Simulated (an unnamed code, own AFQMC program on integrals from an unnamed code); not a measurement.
**The zinc atom (singlet): AFQMC on the coupled-cluster ladder, def2-TZVPP**

How near does AFQMC come to the top of the ladder for the zinc atom (singlet)?

The runs use the unnamed code, Gaussian basis, and an in-house AFQMC program on its integrals; all values are calculated; def2-TZVPP, frozen cores.

The runs, in order: PBE (unrestricted); r2SCAN (unrestricted); PBE0 (unrestricted); B3LYP (unrestricted); wB97M-V (unrestricted); CCSD(T) on RHF; B2PLYP (unrestricted); CCSDT(Q) on RHF; Phaseless AFQMC, CISD trial on RHF; Free-projection AFQMC, CISD trial on RHF; UHF.

1 further run of the same task is left out (it didn't finish).

**1. The atom**

A free atom, in its lowest state of this spin that the program finds.

1 atom, charge 0, spin multiplicity 1.

**2. PBE (unrestricted)**

Contents of in.yaml:

```yaml
crystal:
  periodic: [false, false, false]
  atoms:
    - {symbol: Zn, position_ang: [0.000000, 0.000000, 0.000000]}
basis:
  gaussian: {orbitals: def2-TZVPP}
magnetization: {spin_polarized: true, initial_magnetization: 0}
hamiltonian: {xc: {name: PBE}}
output: {orbitals: {seedname: orbitals}}
```

On the command line:

```bash
> dft run in.yaml --threads 1 --pin off --events-out ev --progress --plain --max-ram 8192MiB --backend cpu
```

What it wrote:

```text
Functional definition: PBE
  name "PBE"
  cite "Perdew, Burke & Ernzerhof, Phys. Rev. Lett. 77, 3865 (1996) doi:10.1103/PhysRevLett.77.3865"
  parent pbe
  parameter kappa = 0.804
  parameter beta = 0.06672455060314922
  exchange = pbe_x(kappa = kappa, mu = beta*pi^2/3)
  correlation = pbe_c(beta = beta)
499 factors; their error is unknown
mean field evaluation 1: about -48411.8628 eV, gradient 2.4e1 eV
mean field evaluation 2: about -48408.9003 eV, gradient 5.5e1 eV
mean field evaluation 4: about -48412.5972 eV, gradient 2.8e-1 eV
mean field evaluation 8: about -48412.5899 eV, gradient 3.3e-5 eV
mean field -48412.58988954 eV, -1779.1298632087 hartree, gradient 3.3e-5 eV, S^2 0.000000; 0 other end points of the search recorded, 0 dependent functions left out
reference -48412.58991473 eV, -1779.1298641344 hartree; 15, 15 occupied and 49, 49 virtual orbitals, 499 factors
Total energy: -48412.58991473 eV, -1779.1298641344 hartree
```

It took 0.67 s on 1 thread of AMD EPYC 7R13 (Zen 3), shared host; peak memory 0.72 GiB.

From the report: ⟨S²⟩ of the determinant 0.000 (pure singlet: 0.00).

**3. r2SCAN (unrestricted)**

in.yaml: that of step 2 with these lines changed.

```diff
@@ -7,3 +7,2 @@
 magnetization: {spin_polarized: true, initial_magnetization: 0}
-hamiltonian: {xc: {name: PBE}}
-output: {orbitals: {seedname: orbitals}}
+hamiltonian: {xc: {name: r2SCAN}}
```

Same command.

What it wrote:

```text
Functional definition: r2SCAN
  name "r2SCAN"
  cite "Furness, Kaplan, Ning, Perdew & Sun, J. Phys. Chem. Lett. 11, 8208 (2020) doi:10.1021/acs.jpclett.0c02405"
  cite "Furness, Kaplan, Ning, Perdew & Sun, J. Phys. Chem. Lett. 11, 9248 (2020) doi:10.1021/acs.jpclett.0c03077"
  parent r2scan
  parameter k0 = 0.174
  parameter k1 = 0.065
  parameter a1 = 4.9479
  exchange = r2scan_x(k0 = k0, k1 = k1, a1 = a1)
  correlation = r2scan_c
499 factors; their error is unknown
mean field evaluation 1: about -48418.9008 eV, gradient 1.6e1 eV
mean field evaluation 2: about -48417.6879 eV, gradient 3.6e1 eV
mean field evaluation 4: about -48419.2459 eV, gradient 1.7e-1 eV
mean field evaluation 8: about -48419.2357 eV, gradient 5.5e-5 eV
mean field -48419.23569234 eV, -1779.3740919566 hartree, gradient 5.5e-5 eV, S^2 0.000000; 0 other end points of the search recorded, 0 dependent functions left out
reference -48419.23570566 eV, -1779.3740924462 hartree; 15, 15 occupied and 49, 49 virtual orbitals, 499 factors
Total energy: -48419.23570566 eV, -1779.3740924462 hartree
```

Wall time 1.4 s (1 thread of AMD EPYC 7R13 (Zen 3), shared host); peak memory 0.72 GiB.

From the report: ⟨S²⟩ of the determinant 0.000 (pure singlet: 0.00).

**4. PBE0 (unrestricted)**

in.yaml: that of step 3 with these lines changed.

```diff
@@ -7,2 +7,3 @@
 magnetization: {spin_polarized: true, initial_magnetization: 0}
-hamiltonian: {xc: {name: r2SCAN}}
+hamiltonian: {xc: {name: PBE0}}
+output: {orbitals: {seedname: orbitals}}
```

The command is unchanged.

What it wrote:

```text
Functional definition: PBE0
  name "PBE0"
  cite "Adamo & Barone, J. Chem. Phys. 110, 6158 (1999) doi:10.1063/1.478522"
  cite "Perdew, Burke & Ernzerhof, Phys. Rev. Lett. 77, 3865 (1996) doi:10.1103/PhysRevLett.77.3865"
  parent pbe
  parameter a = 0.25
  parameter kappa = 0.804
  parameter beta = 0.06672455060314922
  exchange = (1 - a)*pbe_x(kappa = kappa, mu = beta*pi^2/3) + a*exact_x
  correlation = pbe_c(beta = beta)
584 factors; their error is unknown
mean field evaluation 1: about -48412.7282 eV, gradient 1.2e1 eV
mean field evaluation 2: about -48412.3050 eV, gradient 2.2e1 eV
mean field evaluation 4: about -48412.8981 eV, gradient 1.1e-1 eV
mean field evaluation 8: about -48412.9806 eV, gradient 2.5e-3 eV
mean field -48412.98063596 eV, -1779.1442228745 hartree, gradient 3.6e-6 eV, S^2 0.000000; 0 other end points of the search recorded, 0 dependent functions left out
reference -48412.98065405 eV, -1779.1442235394 hartree; 15, 15 occupied and 49, 49 virtual orbitals, 584 factors
Total energy: -48412.98065405 eV, -1779.1442235394 hartree
```

Run time: 1.1 s. Hardware: 1 thread of AMD EPYC 7R13 (Zen 3), shared host; peak memory 0.72 GiB.

From the report: ⟨S²⟩ of the determinant 0.000 (pure singlet: 0.00).

**5. B3LYP (unrestricted)**

in.yaml: that of step 4 with these lines changed.

```diff
@@ -7,3 +7,2 @@
 magnetization: {spin_polarized: true, initial_magnetization: 0}
-hamiltonian: {xc: {name: PBE0}}
-output: {orbitals: {seedname: orbitals}}
+hamiltonian: {xc: {name: B3LYP}}
```

The command is unchanged.

What it wrote:

```text
Functional definition: B3LYP
  name "B3LYP"
  cite "Stephens, Devlin, Chabalowski & Frisch, J. Phys. Chem. 98, 11623 (1994) doi:10.1021/j100096a001"
  cite "Becke, Phys. Rev. A 38, 3098 (1988) doi:10.1103/PhysRevA.38.3098"
  cite "Lee, Yang & Parr, Phys. Rev. B 37, 785 (1988) doi:10.1103/PhysRevB.37.785"
  cite "Vosko, Wilk & Nusair, Can. J. Phys. 58, 1200 (1980) doi:10.1139/p80-159"
  parameter a0 = 0.2
  parameter ax = 0.72
  parameter ac = 0.81
  exchange = (1 - a0 - ax)*slater_x + ax*b88_x + a0*exact_x
  correlation = (1 - ac)*vwn_rpa_c + ac*lyp_c
564 factors; their error is unknown
mean field evaluation 1: about -48421.0479 eV, gradient 1.5e1 eV
mean field evaluation 2: about -48420.2877 eV, gradient 2.9e1 eV
mean field evaluation 4: about -48421.3127 eV, gradient 9.4e-2 eV
mean field evaluation 8: about -48421.3768 eV, gradient 7.1e-5 eV
mean field -48421.37680448 eV, -1779.4527763765 hartree, gradient 7.1e-5 eV, S^2 0.000000; 0 other end points of the search recorded, 0 dependent functions left out
reference -48421.37695100 eV, -1779.4527817612 hartree; 15, 15 occupied and 49, 49 virtual orbitals, 564 factors
Total energy: -48421.37695100 eV, -1779.4527817612 hartree
```

Wall time 1 s (1 thread of AMD EPYC 7R13 (Zen 3), shared host); peak memory 0.72 GiB.

From the report: ⟨S²⟩ of the determinant 0.000 (pure singlet: 0.00).

**6. wB97M-V (unrestricted)**

in.yaml: that of step 5 with these lines changed.

```diff
@@ -7,2 +7,3 @@
 magnetization: {spin_polarized: true, initial_magnetization: 0}
-hamiltonian: {xc: {name: B3LYP}}
+hamiltonian: {xc: {name: wB97M-V}}
+output: {orbitals: {seedname: orbitals}}
```

Same command.

What it wrote:

```text
Functional definition: wB97M-V
  name "wB97M-V"
  cite "Mardirossian & Head-Gordon, J. Chem. Phys. 144, 214110 (2016) doi:10.1063/1.4952647"
  cite "Becke, J. Chem. Phys. 107, 8554 (1997) doi:10.1063/1.475007"
  cite "Vydrov & Van Voorhis, J. Chem. Phys. 133, 244103 (2010) doi:10.1063/1.3521275"
  # Of w^i u^j: cxij and so on, Table III.
  parameter omega = 0.3/bohr
  parameter cx = 0.15
  parameter cx01 = 1.007
  parameter cx10 = 0.259
  parameter css00 = 0.443
  parameter css04 = -1.437
  parameter css10 = -4.535
  parameter css20 = -3.390
  parameter css43 = 4.278
  parameter cos00 = 1.000
  parameter cos10 = 1.358
  parameter cos20 = 2.924
  parameter cos21 = -8.812
  parameter cos60 = -1.390
  parameter cos61 = 9.142
  parameter b = 6.0
  parameter c = 0.01
  gx(w, u) = 1 - cx + cx01*u + cx10*w
  gss(w, u) = css00 + css04*u^4 + css10*w + css20*w^2 + css43*w^4*u^3
  gos(w, u) = cos00 + cos10*w + (cos20 + cos21*u)*w^2 + (cos60 + cos61*u)*w^6
  exchange = spin_sum(e_x_unif_sr(omega)*gx(b97_w, b97_u_x)) + cx*exact_x_sr(omega) + exact_x_lr(omega)
  correlation = spin_sum(e_c_pw_mod_same_spin*gss(b97_w, b97_u_same))
      + integral(e_c_pw_mod_opposite_spin*gos(b97_w_opposite, b97_u_opposite)) + vv10(b, c)
536 factors; their error is unknown
69 factors; integrals over basis functions are off by at most 5.0e-5 eV
mean field evaluation 1: about -48416.9703 eV, gradient 1.0e1 eV
mean field evaluation 2: about -48416.8097 eV, gradient 1.6e1 eV
mean field evaluation 4: about -48417.1056 eV, gradient 1.3e-1 eV
mean field evaluation 8: about -48417.1516 eV, gradient 8.6e-4 eV
mean field -48417.15163273 eV, -1779.2975041788 hartree, gradient 5.3e-6 eV, S^2 0.000000; 0 other end points of the search recorded, 0 dependent functions left out
reference -48417.15166141 eV, -1779.2975052326 hartree; 15, 15 occupied and 49, 49 virtual orbitals, 536 factors
Total energy: -48417.15166141 eV, -1779.2975052326 hartree
```

It took 2.6 s on 1 thread of AMD EPYC 7R13 (Zen 3), shared host; peak memory 0.72 GiB.

From the report: ⟨S²⟩ of the determinant 0.000 (pure singlet: 0.00).

**7. CCSD(T) on RHF**

Contents of in.yaml:

```yaml
crystal:
  periodic: [false, false, false]
  atoms:
    - {symbol: Zn, position_ang: [0.000000, 0.000000, 0.000000]}
basis:
  gaussian: {orbitals: def2-TZVPP}
magnetization: {spin_polarized: false}
correlation: {method: ccsd_t, electrons: outside_noble_gas, hamiltonian_folder: ham}
```

On the command line:

```bash
> dft run in.yaml --threads 1 --pin off --events-out ev --progress --plain --max-ram 24576MiB --backend cuda --devices 0, --max-vram 18GiB
```

What it wrote:

```text
Functional definition: HF
  name "HF"
  cite "Fock, Z. Phys. 61, 126 (1930) doi:10.1007/BF01340294"
  parent pbe
  exchange = exact_x
  correlation = 0
451 factors; integrals over basis functions are off by at most 1.6e-4 eV
mean field evaluation 1: about -48376.5947 eV, gradient 1.5e-1 eV
mean field evaluation 2: about -48376.5947 eV, gradient 1.5e-1 eV
mean field evaluation 4: about -48376.5948 eV, gradient 4.8e-5 eV
mean field evaluation 8: about -48376.5948 eV, gradient 4.7e-5 eV
mean field -48376.59475125 eV, -1777.8070662747 hartree, gradient 7.0e-7 eV, S^2 0.000000; 0 other end points of the search recorded, 0 dependent functions left out
9 core orbitals not correlated: weight in the atoms' cores, before any rotation towards them, 1.000 or more for the frozen orbitals, at most 0.000 for the correlated occupied ones
reference -48376.59475125 eV, -1777.8070662747 hartree; 6, 6 occupied and 49, 49 virtual orbitals, 451 factors
second order -13.28986778 eV of doubles, -0.00000000 eV of singles
cycle   1  -11.73077956 eV  change     1.6e0 eV  update   9.9e-2
cycle   2  -12.19293476 eV  change   -4.6e-1 eV  update   4.1e-2
cycle   3  -12.26311165 eV  change   -7.0e-2 eV  update   1.7e-2
cycle   4  -12.23030705 eV  change    3.3e-2 eV  update   3.1e-3
cycle   5  -12.23055390 eV  change   -2.5e-4 eV  update   6.2e-4
cycle   6  -12.23133907 eV  change   -7.9e-4 eV  update   1.2e-4
cycle   7  -12.23130082 eV  change    3.8e-5 eV  update   2.9e-5
cycle   8  -12.23128951 eV  change    1.1e-5 eV  update   5.5e-6
perturbative correction -0.36701391 eV, -0.0134875124 hartree
Total energy: -48389.19305466 eV, -1778.2700453858 hartree
```

Run time: 11 s. Hardware: 1 × NVIDIA H100 80GB HBM3 with 1 thread of AMD EPYC 7R13 (Zen 3), shared host; peak host memory 0.79 GiB.

From the report: correlation -12.5983 eV; T1 0.017; largest double amplitude 0.08.

This run also writes the integrals to the folder ham.

(Part 1 of 2 ends here.)
